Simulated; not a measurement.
**Si2GeH (doublet): correlated methods under varied settings**

Aim: run Si2GeH (doublet) at one geometry under a spread of methods and options, and see what each costs and gives.

Program: an electronic-structure code, Gaussian basis. Level of theory: the settings change from run to run. These are calculated values, not measurements.

31 further runs of the same task are left out: 19 that didn't finish, 12 set aside as unsound or not needed.

**1. The system**

The geometry is a PBE0/def2-TZVP stationary point (not a proven minimum) of the parent state, kept for this charge and spin. No spin-orbit coupling is included. The filled d shell of Ge may be among the frozen orbitals whatever the setting's name suggests; the logs give the count.

4 atoms, charge 0, spin multiplicity 2.

Atoms are counted from 1 here; the program's logs count them from 0.

Bond lengths: Ge1–Si2 2.343 Å, Si2–Si3 2.244 Å, Si3–H4 1.654 Å. Angles: Ge1–Si2–Si3 169.0°, Si2–Si3–H4 53.0°.

**2. MP2 on UHF/STO-3G**

File in.yaml:

```yaml
crystal:
  periodic: [false, false, false]
  atoms:
    - {symbol: Ge, position_ang: [0.000020, -0.248209, 2.585879]}
    - {symbol: Si, position_ang: [-0.000008, -0.469422, 0.253680]}
    - {symbol: Si, position_ang: [0.000029, -0.249426, -1.979811]}
    - {symbol: H, position_ang: [-0.000042, 0.967057, -0.859748]}
basis:
  gaussian: {orbitals: STO-3G}
magnetization: {spin_polarized: true, initial_magnetization: 1}
correlation: {method: mp2, electrons: outside_noble_gas}
scf: {lower_state_search: light}
output: {forces: true}
```

Launch:

```bash
$ dft run in.yaml --threads 1 --pin off --events-out ev --progress --plain --max-ram 2393MiB
```

What it wrote:

```text
Functional definition: HF
  name "HF"
  cite "Fock, Z. Phys. 61, 126 (1930) doi:10.1007/BF01340294"
  parent pbe
  exchange = exact_x
  correlation = 0
377 factors; integrals over basis functions are off by at most 1.6e-5 eV
mean field evaluation 1: about -71381.0443 eV, gradient 1.1e1 eV
mean field evaluation 2: about -71381.0647 eV, gradient 1.1e1 eV
mean field evaluation 4: about -71382.9702 eV, gradient 2.5e0 eV
mean field evaluation 8: about -71383.2665 eV, gradient 4.1e-1 eV
mean field evaluation 16: about -71383.7995 eV, gradient 9.1e-3 eV
mean field evaluation 32: about -71383.7995 eV, gradient 4.0e-2 eV
mean field evaluation 64: about -71383.1997 eV, gradient 2.6e0 eV
mean field evaluation 96: about -71382.2673 eV, gradient 5.9e0 eV
mean field evaluation 128: about -71383.2457 eV, gradient 3.9e-5 eV
mean field -71383.79951693 eV, -2623.3062465700 hartree, gradient 1.2e-6 eV, S^2 1.548606; 16 other end points of the search recorded, 0 dependent functions left out
24 core orbitals not correlated, not the lowest: weight in the atoms' cores, before any rotation towards them, 0.926 or more for the frozen orbitals, at most 0.105 for the correlated occupied ones
reference -71383.79951693 eV, -2623.3062465700 hartree; 7, 6 occupied and 6, 7 virtual orbitals, 377 factors
second order -2.32155211 eV of doubles, -0.00000000 eV of singles
the calculation of the forces begins
Total energy: -71386.12106904 eV, -2623.3915620365 hartree
Atom 0 at     0.000020    -0.248209     2.585879 Å, force    -0.000030    -0.089220    -2.035462 eV/Å
Atom 1 at    -0.000008    -0.469422     0.253680 Å, force     0.000089     0.447333    -1.646724 eV/Å
Atom 2 at     0.000029    -0.249426    -1.979811 Å, force    -0.000074    -0.149360     3.683705 eV/Å
Atom 3 at    -0.000042     0.967057    -0.859748 Å, force     0.000015    -0.208754    -0.001519 eV/Å
Dipole moment:     0.000000    -0.085965    -0.158271 e Å
```

Run time: 10 s. Hardware: 1 thread of Intel Xeon at 2.50GHz, shared host; peak memory 0.29 GiB.

From the report: ⟨S²⟩ of the determinant 1.549 (pure doublet: 0.75). The determinant is far from a pure spin state, so its energy mixes those of several spin states (harmless only where they are near-degenerate, as at dissociation).

**3. CASSCF(5,3)/6-31G**

File in.yaml:

```yaml
crystal:
  periodic: [false, false, false]
  atoms:
    - {symbol: Ge, position_ang: [0.000020, -0.248209, 2.585879]}
    - {symbol: Si, position_ang: [-0.000008, -0.469422, 0.253680]}
    - {symbol: Si, position_ang: [0.000029, -0.249426, -1.979811]}
    - {symbol: H, position_ang: [-0.000042, 0.967057, -0.859748]}
basis:
  gaussian: {orbitals: 6-31G}
magnetization: {spin_polarized: false, initial_magnetization: 1}
correlation: {active_space: {window: {electrons: 5, orbitals: 3}}}
accuracy: high
scf: {lower_state_search: full}
```

Launched as before.

What it wrote, cut to the lines that bear on the results:

```text
Functional definition: HF
  name "HF"
  cite "Fock, Z. Phys. 61, 126 (1930) doi:10.1007/BF01340294"
  parent pbe
[...]
1019 factors; integrals over basis functions are off by at most 4.5e-9 eV
[...]
mean field -72199.17962437 eV, -2653.2709128339 hartree, gradient 2.3e-8 eV, S^2 0.750000; 12 other end points of the search recorded, 0 dependent functions left out
reference -72199.17962437 eV, -2653.2709128339 hartree; 31, 30 occupied and 26, 27 virtual orbitals, 1019 factors
state -72199.17962437 eV, -2653.2709128339 hartree
Total energy: -72199.17962437 eV, -2653.2709128339 hartree
```

Run time: 28 s. Hardware: 1 thread of Intel Xeon at 2.50GHz, shared host; peak memory 0.29 GiB.

From the report: 3 determinants; active occupations 2.00, 2.00, 1.00. With so small a space the active step adds no correlation: the energy is the mean field's.

**4. CCSD(T) on UHF/6-31G***

File in.yaml:

```yaml
crystal:
  periodic: [false, false, false]
  atoms:
    - {symbol: Ge, position_ang: [0.000020, -0.248209, 2.585879]}
    - {symbol: Si, position_ang: [-0.000008, -0.469422, 0.253680]}
    - {symbol: Si, position_ang: [0.000029, -0.249426, -1.979811]}
    - {symbol: H, position_ang: [-0.000042, 0.967057, -0.859748]}
basis:
  gaussian: {orbitals: "6-31G*"}
magnetization: {spin_polarized: true, initial_magnetization: 1}
correlation: {method: ccsd_t, electrons: outside_noble_gas}
scf: {omitted_lower_state_checks: [cluster_reference]}
```

Launched as before.

What it wrote, cut to the lines that bear on the results:

```text
Functional definition: HF
  name "HF"
  cite "Fock, Z. Phys. 61, 126 (1930) doi:10.1007/BF01340294"
  parent pbe
[...]
673 factors; integrals over basis functions are off by at most 1.1e-3 eV
[...]
mean field -72202.02250004 eV, -2653.3753865878 hartree, gradient 2.3e-6 eV, S^2 1.377625; 19 other end points of the search recorded, 0 dependent functions left out
24 core orbitals not correlated: weight in the atoms' cores, before any rotation towards them, 1.000 or more for the frozen orbitals, at most 0.000 for the correlated occupied ones
reference -72202.02250004 eV, -2653.3753865878 hartree; 7, 6 occupied and 44, 45 virtual orbitals, 673 factors
second order -5.62066124 eV of doubles, -0.00000000 eV of singles
cycle   1  -6.32836322 eV  change   -7.1e-1 eV  update   1.2e-1
[...]
cycle  16  -6.92107147 eV  change    1.5e-6 eV  update   7.1e-6
perturbative correction -0.43608712 eV, -0.0160259059 hartree
Total energy: -72209.37965863 eV, -2653.6457571791 hartree
Checks for a lower state left out: cluster_reference
```

Run time: 46 s. Hardware: 1 thread of Intel Xeon at 2.50GHz, shared host; peak memory 0.29 GiB.

From the report: ⟨S²⟩ of the determinant 1.378 (pure doublet: 0.75); correlation -7.3572 eV; T1 0.070; largest double amplitude 0.10. The determinant is far from a pure spin state, so its energy mixes those of several spin states (harmless only where they are near-degenerate, as at dissociation).

**5. HF/6-31G**

File in.yaml:

```yaml
crystal:
  periodic: [false, false, false]
  atoms:
    - {symbol: Ge, position_ang: [0.000020, -0.248209, 2.585879]}
    - {symbol: Si, position_ang: [-0.000008, -0.469422, 0.253680]}
    - {symbol: Si, position_ang: [0.000029, -0.249426, -1.979811]}
    - {symbol: H, position_ang: [-0.000042, 0.967057, -0.859748]}
basis:
  gaussian: {orbitals: 6-31G}
magnetization: {spin_polarized: false, initial_magnetization: 1}
hamiltonian: {xc: hf}
output: {orbitals: {seedname: orbitals}}
```

The command is unchanged.

What it wrote:

```text
Functional definition: HF
  name "HF"
  cite "Fock, Z. Phys. 61, 126 (1930) doi:10.1007/BF01340294"
  parent pbe
  exchange = exact_x
  correlation = 0
562 factors; integrals over basis functions are off by at most 2.1e-4 eV
mean field evaluation 1: about -72198.2766 eV, gradient 8.0e0 eV
mean field evaluation 2: about -72198.2818 eV, gradient 8.0e0 eV
mean field evaluation 4: about -72199.0988 eV, gradient 2.0e0 eV
mean field evaluation 8: about -72199.1794 eV, gradient 2.7e-3 eV
mean field evaluation 16: about -72198.9753 eV, gradient 8.9e-1 eV
mean field evaluation 32: about -72199.0285 eV, gradient 7.8e-1 eV
mean field evaluation 64: about -72189.5325 eV, gradient 1.4e1 eV
mean field evaluation 96: about -72198.5581 eV, gradient 8.6e-1 eV
mean field evaluation 128: about -72186.5259 eV, gradient 1.3e1 eV
mean field -72199.17937919 eV, -2653.2709038236 hartree, gradient 1.8e-5 eV, S^2 0.750000; 4 other end points of the search recorded, 0 dependent functions left out
reference -72199.17937919 eV, -2653.2709038236 hartree; 31, 30 occupied and 26, 27 virtual orbitals, 562 factors
Total energy: -72199.17937919 eV, -2653.2709038236 hartree
```

Run time: 13 s. Hardware: 1 thread of Intel Xeon at 2.50GHz, shared host; peak memory 0.29 GiB.

**6. All runs side by side**

| level | correlated | functions | energy (eV) | time |
| --- | --- | --- | --- | --- |
| MP2 on UHF/STO-3G | outside noble gas | 37 | -71386.1211 | 10 s |
| CASSCF(5,3)/6-31G |  | 57 | -72199.1796 | 28 s |
| CCSD(T) on UHF/6-31G* | outside noble gas | 75 | -72209.3797 | 46 s |
| HF/6-31G |  | 57 | -72199.1794 | 13 s |

**7. What came out**

```
quantity                        value
    runs                            4
quickest      MP2 on UHF/STO-3G, 10 s
 slowest  CCSD(T) on UHF/6-31G*, 46 s
```

What this shows: Total energies in different bases, with other cores or another treatment of relativity can't be set against each other. CCSD(T) on UHF/6-31G* took 5 times as long as MP2 on UHF/STO-3G; the jobs differ in more than the method.
